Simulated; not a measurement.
# LaCuIr4: a trial structure relaxed, part 2 of 4

The task: take a trial cell of LaCuIr4 to zero force and stress.

DFT PBE, scalar-relativistic, plane waves, PAW. The steps go on from the part before.

### Step 3. Rough relaxation on the coarse mesh

The input, input.yaml:

```yaml
crystal:
  lattice:
    - [0.0, 3.62768652, 3.62768652]
    - [3.62768652, 0.0, 3.62768652]
    - [3.62768652, 3.62768652, 0.0]
  atoms:
    - { symbol: La, position: [0.75, 0.75, 0.75] }
    - { symbol: Cu, position: [0.0, 0.0, 0.0] }
    - { symbol: Ir, position: [0.374762, 0.374762, 0.875714] }
    - { symbol: Ir, position: [0.875714, 0.374762, 0.374762] }
    - { symbol: Ir, position: [0.374762, 0.374762, 0.374762] }
    - { symbol: Ir, position: [0.374762, 0.875714, 0.374762] }
basis:
  ecutwfc: 420
kpoints:
  mp_grid: { grid: [4, 4, 4] }
hamiltonian:
  xc: pbe
scf:
  occupations: { method: gaussian, width: 0.1 }
  lower_state_search: "off"
output:
  forces: true
  stress: true
  eigenvalues: true
relax:
  adjacent_minimum: "off"
  f_tol: 0.04
  max_steps: 70
  cell: { stress_tol: 0.4 }
```

Started as:

```sh
$ dft run input.yaml --threads 1 --pin off --max-ram 2560MiB --backend cpu --events-out ev --progress --plain --runs-dir out
```

Output:

```text
Warning: RAYON_NUM_THREADS=1 ignored (pool sized by the plan → 1); use --threads N
Engine: dft, x86_64-unknown-linux-gnu
Pseudopotentials: kind: paw
Pseudopotential: La, paw, valence charge 11, recommended cutoff 420 eV (normal), La.paw
Pseudopotential: Cu, paw, valence charge 19, recommended cutoff 420 eV (normal), Cu.paw
Pseudopotential: Ir, paw, valence charge 17, recommended cutoff 420 eV (normal), Ir.paw
Functional definition: PBE
  parameter kappa = 0.804
  parameter beta = 0.06672455060314922
  exchange = pbe_x(kappa = kappa, mu = beta*pi^2/3)
  correlation = pbe_c(beta = beta)
Crystal: 6 atoms, lattice volume = 95.482 Å³
Basis set: ecut = 420 eV, 1837 PW (Γ), exchange–correlation on 72×72×72 points (8 copies of the dense FFT grid, shifted against one another)
Bands: 59, of which v1, the nominal top of the filled ones, is band 49 counted from 1 (48 counted from 0)
Symmetry: 24 space group operations
Space group: F-43m (ITA 216), of the structure as read, at distance tolerance 4.6e-5 Å
k-points: 8 of 64 (time reversal used)
Non-local potential: La, projectors of the file, l = 0: 3, l = 1: 2, l = 2: 2, l = 3: 3
Non-local potential: Cu, projectors of the file, l = 0: 3, l = 1: 2, l = 2: 3, l = 3: 1
Non-local potential: Ir, projectors of the file, l = 0: 3, l = 1: 2, l = 2: 2, l = 3: 1
PAW form: soft (Blöchl's): semilocal exchange-correlation on the pseudo side does not see the compensation charge
PAW one-centre angular grid: La, 590 points (default); XC on 64 Gauss nodes
PAW one-centre angular grid: Cu, 590 points (default); XC on 64 Gauss nodes
PAW one-centre angular grid: Ir, 590 points (default); XC on 64 Gauss nodes
Initial density: superposition of atomic densities (neutral atoms: chi_scale 0, normalization atom), corrected by the library's trained network
Initial wavefunctions: pseudopotential atomic-orbital guess
Functional: x = pbe(κ = 0.804, μ = 0.2195149727645171), c = pbe(β = 0.06672455060314922)
SCF iter   1: F=—  HF=-60616.285013 eV  |F-HF|=—  |Δ(HF+E_count)|=         —  Δρ=9.93e-3  dr2=1.30e-1  ethr=1.77e-3  ⟨swp⟩=4.4  Hψ=1546  notcnv=0  defer=1
preconditioner: auto → Kerker (q_TF=auto, 2.740 Å⁻¹)  [metal: Δε(μ)=0.019 eV  Ē_g=7.159 eV  σ=0.100 eV  W_gap=0.11  n_scr=26 (ndim 8)  ℏωp=28.4 eV  f_vac=0.000  D(μ)=6.92/eV (n_scr^D=64)]
SCF iter   2: F=—  HF=-60616.268751 eV  |F-HF|=—  |Δ(HF+E_count)|=   1.63e-2  Δρ=3.75e-3  dr2=2.57e-2  ethr=1.32e-4  ⟨swp⟩=2.0  Hψ=848  notcnv=0  defer=24
SCF iter   3: F=—  HF=-60616.264485 eV  |F-HF|=—  |Δ(HF+E_count)|=   4.27e-3  Δρ=2.35e-3  dr2=6.30e-3  ethr=2.62e-5  ⟨swp⟩=2.0  Hψ=661  notcnv=0  defer=24
SCF iter   4: F=—  HF=-60616.263595 eV  |F-HF|=—  |Δ(HF+E_count)|=   8.90e-4  Δρ=6.13e-4  dr2=2.98e-4  ethr=6.43e-6  ⟨swp⟩=2.1  Hψ=629  notcnv=0  defer=24
SCF iter   5: F=—  HF=-60616.263583 eV  |F-HF|=—  |Δ(HF+E_count)|=   1.14e-5  Δρ=1.23e-4  dr2=1.69e-5  ethr=3.04e-7  ⟨swp⟩=2.0  Hψ=825  notcnv=0  defer=24
SCF iter   6: F=—  HF=-60616.263571 eV  |F-HF|=—  |Δ(HF+E_count)|=   1.18e-5  Δρ=3.13e-5  dr2=1.26e-6  ethr=1.73e-8  ⟨swp⟩=2.1  Hψ=807  notcnv=0  defer=25
SCF iter   7: F=—  HF=-60616.263571 eV  |F-HF|=—  |Δ(HF+E_count)|=   1.94e-9  Δρ=2.00e-5  dr2=5.33e-7  ethr=1.29e-9  ⟨swp⟩=2.0  Hψ=813  notcnv=0  defer=25
SCF iter   8: F=-60616.263571 eV  HF=-60616.263571 eV  |F-HF|=3.49e-8  |Δ(HF+E_count)|=   7.50e-8  Δρ=3.33e-6  dr2=2.06e-8  ethr=1.02e-10  ⟨swp⟩=9.4  Hψ=2206  notcnv=0
SCF 1 converged in 8 iterations: F = -60616.263571 eV  dr2 = 2.06e-8
relax step   1: F+E_penalty+E_count = -60616.26357119 eV  Δ(F+E_penalty+E_count) = +0.000e0 eV  max|allowed force component| = 5.745e-2 eV/Å  Δτ_max = 0.0000 Å  P = +27.778 GPa  Ω = 95.482 Å³  (8 SCF iters, dr2 threshold 1.00e-7 eV, accepted)
Crystal: 6 atoms, lattice volume = 110.137 Å³
Basis set: ecut = 420 eV, 2109 PW (Γ), exchange–correlation on 72×72×72 points (8 copies of the dense FFT grid, shifted against one another)
Initial density: handed on by an earlier stage of this run
Initial wavefunctions: those handed on with the density
iter 1 solved again at ethr=8.92e-4 eV; its pass at ethr=3.10e-3 eV (dr2=8.74e-1 eV) is discarded
SCF iter   1: F=—  HF=-60617.267415 eV  |F-HF|=—  |Δ(HF+E_count)|=         —  Δρ=2.40e-2  dr2=8.74e-1  ethr=8.92e-4  ⟨swp⟩=1.6  Hψ=2797  notcnv=0
preconditioner: auto → Kerker (q_TF=auto, 2.676 Å⁻¹)  [metal: Δε(μ)=0.056 eV  Ē_g=6.693 eV  σ=0.100 eV  W_gap=0.28  n_scr=26 (ndim 8)  ℏωp=26.5 eV  f_vac=0.000  D(μ)=7.66/eV (n_scr^D=64)]
SCF iter   2: F=—  HF=-60617.135844 eV  |F-HF|=—  |Δ(HF+E_count)|=   1.32e-1  Δρ=7.71e-3  dr2=1.80e-1  ethr=8.92e-4  ⟨swp⟩=3.6  Hψ=720  notcnv=0
SCF iter   3: F=—  HF=-60617.094061 eV  |F-HF|=—  |Δ(HF+E_count)|=   4.18e-2  Δρ=4.92e-3  dr2=6.17e-2  ethr=1.83e-4  ⟨swp⟩=2.0  Hψ=866  notcnv=0  defer=30
SCF iter   4: F=—  HF=-60617.082646 eV  |F-HF|=—  |Δ(HF+E_count)|=   1.14e-2  Δρ=2.31e-3  dr2=5.71e-3  ethr=6.30e-5  ⟨swp⟩=2.1  Hψ=695  notcnv=0  defer=30
SCF iter   5: F=—  HF=-60617.081562 eV  |F-HF|=—  |Δ(HF+E_count)|=   1.08e-3  Δρ=3.91e-4  dr2=3.45e-4  ethr=5.82e-6  ⟨swp⟩=2.0  Hψ=825  notcnv=0  defer=30
SCF iter   6: F=—  HF=-60617.081589 eV  |F-HF|=—  |Δ(HF+E_count)|=   2.75e-5  Δρ=1.36e-4  dr2=2.59e-5  ethr=3.52e-7  ⟨swp⟩=2.4  Hψ=834  notcnv=0  defer=31
SCF iter   7: F=—  HF=-60617.081598 eV  |F-HF|=—  |Δ(HF+E_count)|=   8.87e-6  Δρ=1.36e-4  dr2=1.93e-5  ethr=2.64e-8  ⟨swp⟩=2.4  Hψ=825  notcnv=0  defer=31
SCF iter   8: F=—  HF=-60617.081596 eV  |F-HF|=—  |Δ(HF+E_count)|=   2.76e-6  Δρ=3.49e-5  dr2=1.13e-6  ethr=1.97e-8  ⟨swp⟩=2.0  Hψ=706  notcnv=0  defer=31
SCF iter   9: F=-60617.081595 eV  HF=-60617.081595 eV  |F-HF|=4.21e-8  |Δ(HF+E_count)|=   1.47e-7  Δρ=5.34e-6  dr2=4.90e-8  ethr=6.12e-10  ⟨swp⟩=10.8  Hψ=2230  notcnv=0
SCF 2 converged in 9 iterations: F = -60617.081595 eV  dr2 = 4.90e-8
relax step   2: F+E_penalty+E_count = -60617.08159538 eV  Δ(F+E_penalty+E_count) = -8.180e-1 eV  max|allowed force component| = 3.732e-2 eV/Å  Δτ_max = 0.0036 Å  P = -5.443 GPa  Ω = 110.137 Å³  energy of the carried Pulay correction = -6.803e-3 eV  (9 SCF iters, dr2 threshold 6.00e-7 eV, accepted)
Crystal: 6 atoms, lattice volume = 107.435 Å³
Basis set: ecut = 420 eV, 2085 PW (Γ), exchange–correlation on 72×72×72 points (8 copies of the dense FFT grid, shifted against one another)
iter 1 solved again at ethr=2.88e-5 eV; its pass at ethr=3.10e-3 eV (dr2=2.82e-2 eV) is discarded
SCF iter   1: F=—  HF=-60617.144544 eV  |F-HF|=—  |Δ(HF+E_count)|=         —  Δρ=4.42e-3  dr2=2.89e-2  ethr=2.88e-5  ⟨swp⟩=2.2  Hψ=2242  notcnv=0
preconditioner: auto → Kerker (q_TF=auto, 2.687 Å⁻¹)  [metal: Δε(μ)=0.100 eV  Ē_g=6.487 eV  σ=0.100 eV  W_gap=0.46  n_scr=26 (ndim 8)  ℏωp=26.8 eV  f_vac=0.000  D(μ)=7.01/eV (n_scr^D=64)]
SCF iter   2: F=—  HF=-60617.140463 eV  |F-HF|=—  |Δ(HF+E_count)|=   4.08e-3  Δρ=1.33e-3  dr2=5.55e-3  ethr=2.88e-5  ⟨swp⟩=2.0  Hψ=660  notcnv=0
SCF iter   3: F=—  HF=-60617.139292 eV  |F-HF|=—  |Δ(HF+E_count)|=   1.17e-3  Δρ=9.31e-4  dr2=1.64e-3  ethr=5.66e-6  ⟨swp⟩=2.0  Hψ=736  notcnv=0
SCF iter   4: F=—  HF=-60617.139027 eV  |F-HF|=—  |Δ(HF+E_count)|=   2.65e-4  Δρ=2.82e-4  dr2=1.74e-4  ethr=1.68e-6  ⟨swp⟩=2.0  Hψ=641  notcnv=0
SCF iter   5: F=—  HF=-60617.138993 eV  |F-HF|=—  |Δ(HF+E_count)|=   3.44e-5  Δρ=1.11e-4  dr2=9.66e-6  ethr=1.77e-7  ⟨swp⟩=2.0  Hψ=814  notcnv=0
SCF iter   6: F=—  HF=-60617.138992 eV  |F-HF|=—  |Δ(HF+E_count)|=   7.97e-7  Δρ=2.23e-5  dr2=8.87e-7  ethr=9.86e-9  ⟨swp⟩=2.0  Hψ=834  notcnv=0
SCF iter   7: F=-60617.138992 eV  HF=-60617.138992 eV  |F-HF|=3.53e-8  |Δ(HF+E_count)|=   9.95e-8  Δρ=6.25e-6  dr2=5.11e-8  ethr=6.12e-10  ⟨swp⟩=6.6  Hψ=2041  notcnv=0
SCF 3 converged in 7 iterations: F = -60617.138992 eV  dr2 = 5.11e-8
relax step   3: F+E_penalty+E_count = -60617.13899177 eV  Δ(F+E_penalty+E_count) = -5.740e-2 eV  max|allowed force component| = 2.085e-2 eV/Å  Δτ_max = 0.0010 Å  P = -1.094 GPa  Ω = 107.435 Å³  energy of the carried Pulay correction = -5.622e-3 eV  (7 SCF iters, dr2 threshold 6.00e-7 eV, accepted)
Crystal: 6 atoms, lattice volume = 106.773 Å³
iter 1 solved again at ethr=1.91e-6 eV; its pass at ethr=3.10e-3 eV (dr2=1.87e-3 eV) is discarded
SCF iter   1: F=—  HF=-60617.141822 eV  |F-HF|=—  |Δ(HF+E_count)|=         —  Δρ=1.10e-3  dr2=1.78e-3  ethr=1.91e-6  ⟨swp⟩=2.2  Hψ=2032  notcnv=0
preconditioner: auto → Kerker (q_TF=auto, 2.690 Å⁻¹)  [metal: Δε(μ)=0.097 eV  Ē_g=6.560 eV  σ=0.100 eV  W_gap=0.45  n_scr=26 (ndim 8)  ℏωp=26.9 eV  f_vac=0.000  D(μ)=7.02/eV (n_scr^D=64)]
SCF iter   2: F=—  HF=-60617.141574 eV  |F-HF|=—  |Δ(HF+E_count)|=   2.48e-4  Δρ=3.41e-4  dr2=3.62e-4  ethr=1.81e-6  ⟨swp⟩=2.0  Hψ=534  notcnv=0
SCF iter   3: F=—  HF=-60617.141502 eV  |F-HF|=—  |Δ(HF+E_count)|=   7.23e-5  Δρ=2.31e-4  dr2=9.83e-5  ethr=3.70e-7  ⟨swp⟩=2.0  Hψ=807  notcnv=0
SCF iter   4: F=—  HF=-60617.141486 eV  |F-HF|=—  |Δ(HF+E_count)|=   1.60e-5  Δρ=7.66e-5  dr2=1.04e-5  ethr=1.00e-7  ⟨swp⟩=2.0  Hψ=730  notcnv=0
iter 5 did not close the SCF: its close was put off for the readings that it lacked (scf_convergence_deferred on its scf_iter line)
SCF iter   5: F=-60617.141483 eV  HF=-60617.141483 eV  |F-HF|=2.70e-7  |Δ(HF+E_count)|=   2.16e-6  Δρ=2.09e-5  dr2=4.79e-7  ethr=1.07e-8  ⟨swp⟩=2.0  Hψ=791  notcnv=0
SCF iter   6: F=-60617.141483 eV  HF=-60617.141483 eV  |F-HF|=2.41e-8  |Δ(HF+E_count)|=   4.65e-8  Δρ=4.55e-6  dr2=3.96e-8  ethr=4.89e-10  ⟨swp⟩=4.9  Hψ=2132  notcnv=0
SCF 4 converged in 6 iterations: F = -60617.141483 eV  dr2 = 3.96e-8
relax step   4: F+E_penalty+E_count = -60617.14148337 eV  Δ(F+E_penalty+E_count) = -2.492e-3 eV  max|allowed force component| = 9.002e-3 eV/Å  Δτ_max = 0.0006 Å  P = +0.068 GPa  Ω = 106.773 Å³  energy of the carried Pulay correction = -5.328e-3 eV  (6 SCF iters, dr2 threshold 6.00e-7 eV, accepted)
Initial wavefunctions: pseudopotential atomic-orbital guess (no wavefunctions were taken with the density)
iter 1 solved again at ethr=1.80e-7 eV; its pass at ethr=3.10e-3 eV (dr2=1.77e-4 eV) is discarded
SCF iter   1: F=—  HF=-60617.142109 eV  |F-HF|=—  |Δ(HF+E_count)|=         —  Δρ=9.09e-4  dr2=2.58e-5  ethr=1.80e-7  ⟨swp⟩=3.9  Hψ=2764  notcnv=0
preconditioner: auto → Kerker (q_TF=auto, 2.690 Å⁻¹)  [metal: Δε(μ)=0.095 eV  Ē_g=6.572 eV  σ=0.100 eV  W_gap=0.44  n_scr=26 (ndim 8)  ℏωp=26.9 eV  f_vac=0.000  D(μ)=7.03/eV (n_scr^D=64)]
SCF iter   2: F=—  HF=-60617.144320 eV  |F-HF|=—  |Δ(HF+E_count)|=   2.21e-3  Δρ=4.63e-4  dr2=6.63e-6  ethr=2.63e-8  ⟨swp⟩=1.8  Hψ=478  notcnv=0
SCF iter   3: F=—  HF=-60617.145066 eV  |F-HF|=—  |Δ(HF+E_count)|=   7.46e-4  Δρ=8.59e-6  dr2=2.20e-8  ethr=6.77e-9  ⟨swp⟩=2.0  Hψ=808  notcnv=0
SCF iter   4: F=—  HF=-60617.145066 eV  |F-HF|=—  |Δ(HF+E_count)|=   7.84e-8  Δρ=5.03e-6  dr2=1.65e-8  ethr=2.25e-11  ⟨swp⟩=2.5  Hψ=873  notcnv=0
iter 5 did not close the SCF: its close was put off for the readings that it lacked (scf_convergence_deferred on its scf_iter line)
SCF iter   5: F=-60617.145066 eV  HF=-60617.145066 eV  |F-HF|=2.19e-9  |Δ(HF+E_count)|=   1.11e-9  Δρ=1.66e-6  dr2=2.38e-9  ethr=1.68e-11  ⟨swp⟩=2.0  Hψ=841  notcnv=0
SCF iter   6: F=-60617.145066 eV  HF=-60617.145066 eV  |F-HF|=3.06e-10  |Δ(HF+E_count)|=  1.96e-10  Δρ=6.13e-7  dr2=4.96e-10  ethr=2.42e-12  ⟨swp⟩=3.2  Hψ=1727  notcnv=0
SCF 5 converged in 6 iterations: F = -60617.145066 eV  dr2 = 4.96e-10
relax step   5: F+E_penalty+E_count = -60617.14506566 eV  Δ(F+E_penalty+E_count) = -3.582e-3 eV  max|allowed force component| = 8.907e-3 eV/Å  Δτ_max = 0.0000 Å  P = +0.046 GPa  Ω = 106.773 Å³  stress off target by 4.58e-2 GPa  SCF on the basis re-selected at this cell (its energy is not comparable with the rows above)  (6 SCF iters)
basis re-selected at this cell: Δ(F+E_penalty+E_count) = -3.582e-3 eV, ΔP = -0.023 GPa vs the last step (what re-selecting the basis moved, of the pressure what is left beyond the Pulay correction that the steps carried, after the strain that the cell walked since its last selection, with what the two solves' SCF thresholds leave and, on support functions, any second-order correction that the steps lacked; it is no measure of the basis error at this ecutwfc). This SCF's stress stands 4.58e-2 GPa from its target on what of the cell is left free (relax.cell.stress_tol is 4.00e-1 GPa) and its largest allowed force component is 8.91e-3 eV/Å (relax.f_tol is 4.00e-2 eV/Å): within both
SCF converged after 6 iterations
Free energy (F): -60617.145066 eV
Harris-Foulkes:  -60617.145066 eV  (|F-HF|=3.06e-10)
Internal energy: -60617.109921 eV  (E = F + TS)
E sigma→0 (E₀):  -60617.127493 eV
Entropy (-TS):   -0.035144 eV (-5.857 meV/atom)
Fermi energy:    18.255652 eV
--- Per-component energies (eV) ---
  E_band       = -1028.190188
  E_kinetic    = 2981.058431
  E_local      = -10971.289006  (includes V_loc(G=0)·N_el)
  E_nonlocal   = 791.894568
  E_hartree    = 4545.786067
  E_xc         = -1297.023692
  E_vxc        = -1458.288956  (∫ρ·V_xc dr)
  E_paw        = -43984.131805  (= ΣΔE_a)
  E_vpaw       = -1463.140125  (= ΣTr[D̂ρ^β])
  E_aug_tail   = 0.000569  (compensation charges beyond the density's cutoff)
  E_ewald      = -12683.405055
  E_smearing   = -0.035144  (= −TS)
  E_closure    = 0.000000  (closes the sum)
  Σ components = -60617.145066   (vs F -60617.145066, Δ=0.00e0)
--- Forces (eV/Å), atoms counted from 1 ---
  atom   1  La    -0.00000000    -0.00000000     0.00000000
  atom   2  Cu     0.00000000    -0.00000000    -0.00000000
  atom   3  Ir    -0.00890663    -0.00890663     0.00890663
  atom   4  Ir     0.00890663    -0.00890663    -0.00890663
  atom   5  Ir     0.00890663     0.00890663     0.00890663
  atom   6  Ir    -0.00890663     0.00890663    -0.00890663
  max |Σ_I F_I| component: 2.26e-17 eV/Å
--- Stress (GPa, compression-positive) ---
        0.045828       0.000000       0.000000
        0.000000       0.045828      -0.000000
        0.000000      -0.000000       0.045828
  P = ⅓ Tr σ = 0.0458 GPa (0.458 kbar)
--- Band table (eV; the first three rows and the last of 8) ---
  k-point 0: bands = ["-93.1934", "-73.4917", "-73.4336", "-73.4336", "-73.4336", "-50.5912", "-50.5912", "-50.5912", "-31.1135", "-30.5721", "-30.5721", "-30.5721", "-30.3221", "-30.3221", "-30.1293", "-30.1293", "-30.1293", "-30.0449", "-30.0449", "-30.0449", "-12.7278", "3.2604", "3.2604", "3.2604", "9.6600", "12.3674", "12.7405", "12.7405", "12.7405", "14.1734", "14.1734", "14.7875", "14.7875", "14.7875", "16.3627", "16.3627", "16.5423", "16.5423", "16.5423", "17.7692", "17.7692", "17.7692", "17.9203", "17.9203", "17.9502", "17.9502", "17.9502", "19.2477", "19.2549", "19.2549", "19.2549", "20.4638", "20.4638", "20.7623", "20.7623", "20.7623", "21.5771", "22.0895", "22.0895"]
  k-point 1: bands = ["-93.1934", "-73.4857", "-73.4397", "-73.4336", "-73.4336", "-50.5912", "-50.5912", "-50.5912", "-31.0441", "-30.5775", "-30.5464", "-30.5464", "-30.3033", "-30.3033", "-30.2007", "-30.1465", "-30.1465", "-30.0742", "-30.0742", "-30.0448", "-12.7238", "3.1965", "3.2679", "3.2679", "10.2909", "12.7672", "13.0761", "13.0761", "13.0809", "14.3906", "14.3906", "14.4096", "14.9509", "14.9509", "16.2782", "16.2782", "16.3439", "16.5443", "16.5443", "16.8549", "17.1820", "17.1820", "17.5296", "17.5296", "17.5340", "17.8744", "18.0403", "18.0403", "18.5705", "18.5705", "19.6106", "20.1139", "20.1139", "20.7617", "21.7125", "21.8189", "21.8189", "22.1624", "22.1835"]
  k-point 2: bands = ["-93.1934", "-73.4773", "-73.4481", "-73.4336", "-73.4336", "-50.5912", "-50.5912", "-50.5912", "-30.9577", "-30.5887", "-30.5198", "-30.5198", "-30.2831", "-30.2494", "-30.2494", "-30.2103", "-30.2103", "-30.0930", "-30.0930", "-30.0448", "-12.7198", "3.1379", "3.2754", "3.2754", "11.0848", "13.1702", "13.4281", "13.4281", "14.0344", "14.2343", "14.9380", "14.9380", "15.1675", "15.4342", "15.4622", "15.4622", "15.5466", "15.5466", "16.3983", "16.3983", "16.7578", "16.7578", "17.0466", "17.0749", "17.0749", "17.8020", "17.8487", "17.8487", "18.2457", "18.2457", "19.4314", "20.5580", "20.5580", "20.7611", "22.0064", "22.0064", "22.0357", "22.1462", "22.2310"]
  k-point 7: bands = ["-93.1935", "-73.4640", "-73.4614", "-73.4336", "-73.4336", "-50.5912", "-50.5912", "-50.5912", "-30.7953", "-30.7760", "-30.4589", "-30.4573", "-30.2952", "-30.2877", "-30.2337", "-30.2282", "-30.1433", "-30.1390", "-30.1063", "-30.1062", "-12.7173", "3.1938", "3.2342", "3.2439", "12.3969", "12.5495", "13.5777", "14.0222", "14.2761", "14.3090", "14.5328", "14.7812", "15.2313", "15.3207", "15.3623", "15.3998", "15.9611", "15.9921", "16.0108", "16.1469", "16.5347", "16.7192", "16.8242", "17.1026", "17.2162", "17.3276", "17.5120", "17.6981", "17.7428", "18.5087", "18.6973", "19.2228", "19.8403", "21.4089", "22.0014", "22.0340", "22.0880", "22.1336", "22.1460"]
--- Relaxed structure (4 steps of the walk, 4 accepted, 1 SCFs on fresh bases) ---
  F+E_penalty+E_count = -60617.14506566 eV   max|allowed force component| = 8.907e-3 eV/Å   (the final SCF, on the basis selected at the relaxed cell)
  cell:  # Å, volume = 106.7727 Å³
    - [-4.713219130428421e-34, 3.7653911004097456, 3.7653911004097456]
    - [3.7653911004097456, -1.503134749704199e-33, 3.7653911004097456]
    - [3.7653911004097456, 3.7653911004097456, -4.827865001168571e-33]
  atoms:
    - { symbol: La, position: [0.7499999999999999, 0.7499999999999999, 0.7499999999999999] }
    - { symbol: Cu, position: [-6.226432503356463e-21, -4.3585027523491775e-20, 8.717005504698938e-21] }
    - { symbol: Ir, position: [0.37459961520138857, 0.37459961520138857, 0.8762011543958341] }
    - { symbol: Ir, position: [0.8762011543958341, 0.37459961520138857, 0.3745996152013886] }
    - { symbol: Ir, position: [0.37459961520138857, 0.37459961520138857, 0.37459961520138857] }
    - { symbol: Ir, position: [0.37459961520138857, 0.8762011543958341, 0.3745996152013886] }
```

Run time: 13 s. Hardware: 1 thread of Intel Xeon 6975P-C (Granite Rapids), shared host; peak memory 0.46 GiB.

The steps of the relaxation:

```
step  energy from step 1 (eV/cell)  largest force component (eV/Å)  pressure (GPa)  volume (Å³)
   1                        0.0000                          0.0575           27.78        95.48
   2                       -0.8180                          0.0373           -5.44       110.14
   3                       -0.8754                          0.0209           -1.09       107.44
   4                       -0.8779                          0.0090            0.07       106.77
   5                       -0.8815                          0.0089            0.05       106.77
```

Step 1 is the start. Step 5 repeats the geometry before it on a plane-wave basis chosen anew for that cell, so its energy need not be comparable with the rows above.

Lengths and angles in the start's conventional setting:

|  | before | after | change |
| --- | --- | --- | --- |
| a (Å) | 7.255 | 7.531 | +3.8 % |
| b (Å) | 7.255 | 7.531 | +3.8 % |
| c (Å) | 7.255 | 7.531 | +3.8 % |
| volume (Å³/atom) | 15.91 | 17.80 | +11.8 % |
| shortest distance (Å) | 2.560 | 2.654 | +3.7 % |
| space group (0.01 Å) | F-43m | F-43m | same |

Forces and stress were held to the start's 24 operations: a distortion of lower symmetry was not tested.

### Step 4. Spin check on a coarse mesh

The input, input.yaml:

```yaml
crystal:
  lattice:
    - [0.0, 3.7653911004, 3.7653911004]
    - [3.7653911004, 0.0, 3.7653911004]
    - [3.7653911004, 3.7653911004, 0.0]
  atoms:
    - { symbol: La, position: [0.25, 0.25, 0.25] }
    - { symbol: Cu, position: [0.0, 0.0, 0.0] }
    - { symbol: Ir, position: [0.6254003848, 0.6254003848, 0.6254003848], spin: 1.0 }
    - { symbol: Ir, position: [0.6254003848, 0.6254003848, 0.1237988456], spin: 1.0 }
    - { symbol: Ir, position: [0.6254003848, 0.1237988456, 0.6254003848], spin: 1.0 }
    - { symbol: Ir, position: [0.1237988456, 0.6254003848, 0.6254003848], spin: 1.0 }
basis:
  ecutwfc: 420
kpoints:
  mp_grid: { grid: [4, 4, 4] }
hamiltonian:
  xc: pbe
scf:
  occupations: { method: gaussian, width: 0.1 }
  lower_state_search: "off"
output:
  forces: true
  stress: true
  eigenvalues: true
  populations: true
magnetization:
  spin_polarized: true
```

Started as:

```sh
$ dft run input.yaml --threads 1 --pin off --max-ram 2560MiB --backend cpu --events-out ev --progress --plain --runs-dir out
```

Output, cut to the lines that bear on the results:

```text
[...]
SCF converged after 20 iterations
Magnetization: 0.0000 μB (49.0000 up, 49.0000 down)
Absolute magnetization: 0.0000 μB (∫|ρ↑−ρ↓|, with the PAW one-centre terms)
Spin contamination: 0.0000 ħ² per cell (⟨S²⟩ above its minimum at these occupations)
[...]
        0.000000       0.045838      -0.000000
        0.000000      -0.000000       0.045838
  P = ⅓ Tr σ = 0.0458 GPa (0.458 kbar)
--- Band table (eV; the first three rows and the last of 16) ---
[...]
--- Löwdin populations: 6 sites ---
  site symbol       q [e]    m [muB]
     0     La     11.4400    -0.0000
     1     Cu     18.5138     0.0000
     2     Ir     16.8408     0.0000
     3     Ir     16.8408     0.0000
     4     Ir     16.8408     0.0000
     5     Ir     16.8408     0.0000
  spilling = 0.006969 (of n_electrons = 98.000000)
```

It took 11 s on 1 thread of Intel Xeon 6975P-C (Granite Rapids), shared host; peak memory 0.48 GiB.

By site:

```csv
atom,Löwdin electrons
La1,11.44
Cu2,18.51
Ir3,16.84
Ir4,16.84
Ir5,16.84
Ir6,16.84
```

The Löwdin counts miss 0.68 of the 98 electrons, which the atomic orbitals do not span, so they are no charges.

The same cell is solved with trial moments on Ir. The largest site moment that stays is 0.00 μB and the cell's total 0.00 μB. The workflow keeps spin only above 0.25 μB on a site, so the next run goes without spin.

[end of part 2 of 4]
